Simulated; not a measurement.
# Cd(OH)2 (CdH₂O₂): single points with varied inputs

How do the results and run time of Cd(OH)2 (CdH₂O₂) respond when the settings are drawn wide?

Computed with an electronic-structure code, Gaussian basis. Level: the settings change from run to run.

1 further run of the same task is left out (set aside as unsound or not needed).

## (1) The molecule

The geometry comes from an earlier relaxation with PBE0-D4 in a triple-zeta def2 set; it is a stationary point. Cd takes a core potential in def2 sets; no spin-orbit term is included.

5 atoms, charge 0, spin multiplicity 1.

Atoms are counted from 1 here; the program's logs count them from 0.

Bond lengths: Cd1–O2 1.957 Å, Cd1–O4 1.957 Å, O2–H3 0.960 Å, O4–H5 0.960 Å. Angles: O2–Cd1–O4 174.8°, Cd1–O2–H3 112.4°, Cd1–O4–H5 112.4°.

## (2) SVWN5/def2-TZVP

Contents of in.yaml:

```yaml
crystal:
  periodic: [false, false, false]
  atoms:
    - {symbol: Cd, position_ang: [-0.156358, -0.077756, 0.002427]}
    - {symbol: O, position_ang: [-0.285620, 0.042766, 1.951857]}
    - {symbol: H, position_ang: [-0.021120, 0.903601, 2.283963]}
    - {symbol: O, position_ang: [-0.186953, -0.277037, -1.944614]}
    - {symbol: H, position_ang: [0.650050, -0.591565, -2.293633]}
basis:
  gaussian: {orbitals: def2-TZVP}
hamiltonian: {xc: {name: SVWN5}}
scf: {omitted_lower_state_checks: [starts]}
```

Run with:

```
dft run in.yaml --threads 4 --pin off --events-out ev --progress --plain --max-ram 3916MiB
```

Standard output:

```text
Functional definition: SVWN5
  name "SVWN5"
  cite "Dirac, Proc. Camb. Phil. Soc. 26, 376 (1930) doi:10.1017/S0305004100016108"
  cite "Slater, Phys. Rev. 81, 385 (1951) doi:10.1103/PhysRev.81.385"
  cite "Vosko, Wilk & Nusair, Can. J. Phys. 58, 1200 (1980) doi:10.1139/p80-159"
  exchange = slater_x
  correlation = vwn5_c
these checks for a lower state are left out or cut short: starts
759 factors; their error is unknown
mean field evaluation 1: about -8639.4043 eV, gradient 1.0e2 eV
mean field evaluation 2: about -8481.5505 eV, gradient 2.5e2 eV
mean field evaluation 4: about -8656.3936 eV, gradient 1.5e1 eV
mean field evaluation 8: about -8656.7173 eV, gradient 1.1e-1 eV
mean field evaluation 16: about -8656.7107 eV, gradient 1.3e-4 eV
mean field -8656.71071122 eV, -318.1282509080 hartree, gradient 1.8e-5 eV, S^2 0.000000; 0 other end points of the search recorded, 0 dependent functions left out
reference -8656.71074843 eV, -318.1282522756 hartree; 19, 19 occupied and 95, 95 virtual orbitals, 759 factors
Total energy: -8656.71074843 eV, -318.1282522756 hartree
Checks for a lower state left out: starts
```

Wall time 0.4 s (4 threads of Arm Neoverse V1, shared host).

## (3) r2SCAN/def2-SVP

Set apart from the defaults: rVV10 dispersion.

in.yaml, as its differences from that of step 2:

```diff
@@ -9,4 +9,4 @@
 basis:
-  gaussian: {orbitals: def2-TZVP}
-hamiltonian: {xc: {name: SVWN5}}
-scf: {omitted_lower_state_checks: [starts]}
+  gaussian: {orbitals: def2-SVP}
+hamiltonian: {xc: {name: r2SCAN}, dispersion: rvv10}
+output: {forces: true}
```

Same command.

Standard output:

```text
Functional definition: r2SCAN+rVV10
  name "r2SCAN+rVV10"
  cite "Furness, Kaplan, Ning, Perdew & Sun, J. Phys. Chem. Lett. 11, 8208 (2020) doi:10.1021/acs.jpclett.0c02405"
  cite "Furness, Kaplan, Ning, Perdew & Sun, J. Phys. Chem. Lett. 11, 9248 (2020) doi:10.1021/acs.jpclett.0c03077"
  cite "Vydrov & Van Voorhis, J. Chem. Phys. 133, 244103 (2010) doi:10.1063/1.3521275"
  cite "Sabatini, Gorni & de Gironcoli, Phys. Rev. B 87, 041108(R) (2013) doi:10.1103/PhysRevB.87.041108"
  cite "Ning et al., Phys. Rev. B 106, 075422 (2022) doi:10.1103/PhysRevB.106.075422"
  parent "r2scan"
  parameter k0 = 0.174
  parameter k1 = 0.065
  parameter a1 = 4.9479
  exchange = r2scan_x(k0 = k0, k1 = k1, a1 = a1)
  correlation = r2scan_c + rvv10(11.95, 0.0093)
710 factors; their error is unknown
mean field evaluation 1: about -8672.5208 eV, gradient 8.2e1 eV
mean field evaluation 2: about -8569.1360 eV, gradient 2.0e2 eV
mean field evaluation 4: about -8685.2432 eV, gradient 3.4e0 eV
mean field evaluation 8: about -8685.2590 eV, gradient 8.6e-2 eV
mean field -8685.25905950 eV, -319.1773833565 hartree, gradient 2.9e-5 eV, S^2 0.000000; 0 other end points of the search recorded, 0 dependent functions left out
the calculation of the forces begins
reference -8685.25907251 eV, -319.1773838347 hartree; 19, 19 occupied and 50, 50 virtual orbitals, 710 factors
Total energy: -8685.25907251 eV, -319.1773838347 hartree
Atom 0 at    -0.156358    -0.077756     0.002427 Å, force     0.072952     0.036982    -0.001425 eV/Å
Atom 1 at    -0.285620     0.042766     1.951857 Å, force    -0.156532    -0.411467    -0.069735 eV/Å
Atom 2 at    -0.021120     0.903601     2.283963 Å, force     0.132704     0.366729     0.053728 eV/Å
Atom 3 at    -0.186953    -0.277037    -1.944614 Å, force    -0.419321     0.124636     0.079183 eV/Å
Atom 4 at     0.650050    -0.591565    -2.293633 Å, force     0.370197    -0.116880    -0.061750 eV/Å
Dipole moment:     0.357982     0.177383    -0.005496 e Å
```

Wall time 1.9 s (4 threads of Arm Neoverse V1, shared host).

Largest force 0.446 eV/Å, dipole 1.92 D.

## (4) wB97M-V/def2-mTZVPP

Options: density fitting with def2-universal-jkfit, a grid of angular degree 11.

in.yaml, as its differences from that of step 3:

```diff
@@ -9,4 +9,4 @@
 basis:
-  gaussian: {orbitals: def2-SVP}
-hamiltonian: {xc: {name: r2SCAN}, dispersion: rvv10}
+  gaussian: {orbitals: def2-mTZVPP, fitting: {mean_field: def2-universal-jkfit}, final_grid: {core_spheres: 5, valence_spheres: 4, degree: 11}}
+hamiltonian: {xc: {name: wB97M-V}}
 output: {forces: true}
```

Launched as before.

Standard output:

```text
Functional definition: wB97M-V
  name "wB97M-V"
  cite "Mardirossian & Head-Gordon, J. Chem. Phys. 144, 214110 (2016) doi:10.1063/1.4952647"
  cite "Becke, J. Chem. Phys. 107, 8554 (1997) doi:10.1063/1.475007"
  cite "Vydrov & Van Voorhis, J. Chem. Phys. 133, 244103 (2010) doi:10.1063/1.3521275"
  # Of w^i u^j: cxij and so on, Table III.
  parameter omega = 0.3/bohr
  parameter cx = 0.15
  parameter cx01 = 1.007
  parameter cx10 = 0.259
  parameter css00 = 0.443
  parameter css04 = -1.437
  parameter css10 = -4.535
  parameter css20 = -3.390
  parameter css43 = 4.278
  parameter cos00 = 1.000
  parameter cos10 = 1.358
  parameter cos20 = 2.924
  parameter cos21 = -8.812
  parameter cos60 = -1.390
  parameter cos61 = 9.142
  parameter b = 6.0
  parameter c = 0.01
  gx(w, u) = 1 - cx + cx01*u + cx10*w
  gss(w, u) = css00 + css04*u^4 + css10*w + css20*w^2 + css43*w^4*u^3
  gos(w, u) = cos00 + cos10*w + (cos20 + cos21*u)*w^2 + (cos60 + cos61*u)*w^6
  exchange = spin_sum(e_x_unif_sr(omega)*gx(b97_w, b97_u_x)) + cx*exact_x_sr(omega) + exact_x_lr(omega)
  correlation = spin_sum(e_c_pw_mod_same_spin*gss(b97_w, b97_u_same))
      + integral(e_c_pw_mod_opposite_spin*gos(b97_w_opposite, b97_u_opposite)) + vv10(b, c)
445 factors; integrals over basis functions are off by at most 8.8e-1 eV
445 factors; integrals over basis functions are off by at most 2.0e-5 eV
mean field evaluation 1: about -8682.5127 eV, gradient 6.9e1 eV
mean field evaluation 2: about -8675.8435 eV, gradient 9.5e1 eV
mean field evaluation 4: about -8690.6469 eV, gradient 7.1e-1 eV
mean field evaluation 8: about -8690.6592 eV, gradient 4.2e-2 eV
mean field evaluation 16: about -8690.6592 eV, gradient 2.9e-5 eV
mean field -8690.65923176 eV, -319.3758360269 hartree, gradient 2.9e-5 eV, S^2 0.000000; 0 other end points of the search recorded, 0 dependent functions left out
the calculation of the forces begins
reference -8690.65927709 eV, -319.3758376925 hartree; 19, 19 occupied and 72, 72 virtual orbitals, 445 factors
Total energy: -8690.65927709 eV, -319.3758376925 hartree
Atom 0 at    -0.156358    -0.077756     0.002427 Å, force    -0.023230    -0.006395    -0.000448 eV/Å
Atom 1 at    -0.285620     0.042766     1.951857 Å, force    -0.027883    -0.057699     0.206841 eV/Å
Atom 2 at    -0.021120     0.903601     2.283963 Å, force     0.020093     0.109748     0.119202 eV/Å
Atom 3 at    -0.186953    -0.277037    -1.944614 Å, force    -0.064729     0.006481    -0.204119 eV/Å
Atom 4 at     0.650050    -0.591565    -2.293633 Å, force     0.095749    -0.052135    -0.121477 eV/Å
Dipole moment:     0.342385     0.169666    -0.005263 e Å
```

Wall time 1.4 s (4 threads of Arm Neoverse V1, shared host).

Largest force 0.217 eV/Å, dipole 1.84 D.

## (5) MP2/def2-mTZVP

Options: a point charge of 0.50 e beside it, correlated electrons set to outside_noble_gas.

in.yaml, as its differences from that of step 4:

```diff
@@ -9,4 +9,5 @@
 basis:
-  gaussian: {orbitals: def2-mTZVPP, fitting: {mean_field: def2-universal-jkfit}, final_grid: {core_spheres: 5, valence_spheres: 4, degree: 11}}
-hamiltonian: {xc: {name: wB97M-V}}
-output: {forces: true}
+  gaussian: {orbitals: def2-mTZVP, point_charges: [{charge: 0.50, position_ang: [4.870, 0.094, -0.369]}]}
+hamiltonian: {xc: {name: HF}}
+correlation: {method: mp2, electrons: outside_noble_gas}
+scf: {omitted_lower_state_checks: [starts]}
```

Same command.

Standard output:

```text
Functional definition: HF
  name "HF"
  cite "Fock, Z. Phys. 61, 126 (1930) doi:10.1007/BF01340294"
  parent pbe
  exchange = exact_x
  correlation = 0
these checks for a lower state are left out or cut short: starts
873 factors; integrals over basis functions are off by at most 9.3e-4 eV
mean field evaluation 1: about -8642.4273 eV, gradient 5.4e1 eV
mean field evaluation 2: about -8642.5264 eV, gradient 5.5e1 eV
mean field evaluation 4: about -8647.6424 eV, gradient 2.3e0 eV
mean field evaluation 8: about -8647.6688 eV, gradient 2.4e-1 eV
mean field -8647.66901806 eV, -317.7959748132 hartree, gradient 2.5e-6 eV, S^2 0.000000; 0 other end points of the search recorded, 0 dependent functions left out
6 core orbitals not correlated: weight in the atoms' cores, before any rotation towards them, 1.000 or more for the frozen orbitals, at most 0.000 for the correlated occupied ones
reference -8647.66901806 eV, -317.7959748132 hartree; 13, 13 occupied and 68, 68 virtual orbitals, 873 factors
second order -15.22572822 eV of doubles, -0.00000000 eV of singles
Total energy: -8662.89474628 eV, -318.3555100050 hartree
Checks for a lower state left out: starts
```

Run time: 0.45 s. Hardware: 4 threads of Arm Neoverse V1, shared host.

## (6) The runs in one table

| level | charge | multiplicity | geometry | functions | energy (eV) | time |
| --- | --- | --- | --- | --- | --- | --- |
| SVWN5/def2-TZVP | 0 | 1 | relaxed | 114 | -8656.711 | 0.4 s |
| r2SCAN/def2-SVP | 0 | 1 | relaxed | 69 | -8685.259 | 1.9 s |
| wB97M-V/def2-mTZVPP | 0 | 1 | relaxed | 91 | -8690.659 | 1.4 s |
| MP2/def2-mTZVP | 0 | 1 | relaxed, point charge | 87 | -8662.895 | 0.45 s |

## (7) Summary of results

| quantity | value |
| --- | --- |
| runs | 4 |
| quickest | SVWN5/def2-TZVP, 0.4 s |
| slowest | r2SCAN/def2-SVP, 1.9 s |
| spread of total energies, same state and geometry | 33.9 eV |
| dipole, same state and geometry | 1.84 to 1.92 D |

**Reading.** r2SCAN/def2-SVP took 5 times as long as SVWN5/def2-TZVP. The jobs differ in tasks and options as well as level. Total energies at one charge and spin differ by 34 eV between levels, so only differences within one level mean anything. At the PBE0-D4/def2-TZVP geometry and in the same state, runs without warnings or point charges leave forces up to 0.45 eV/Å (r2SCAN/def2-SVP).
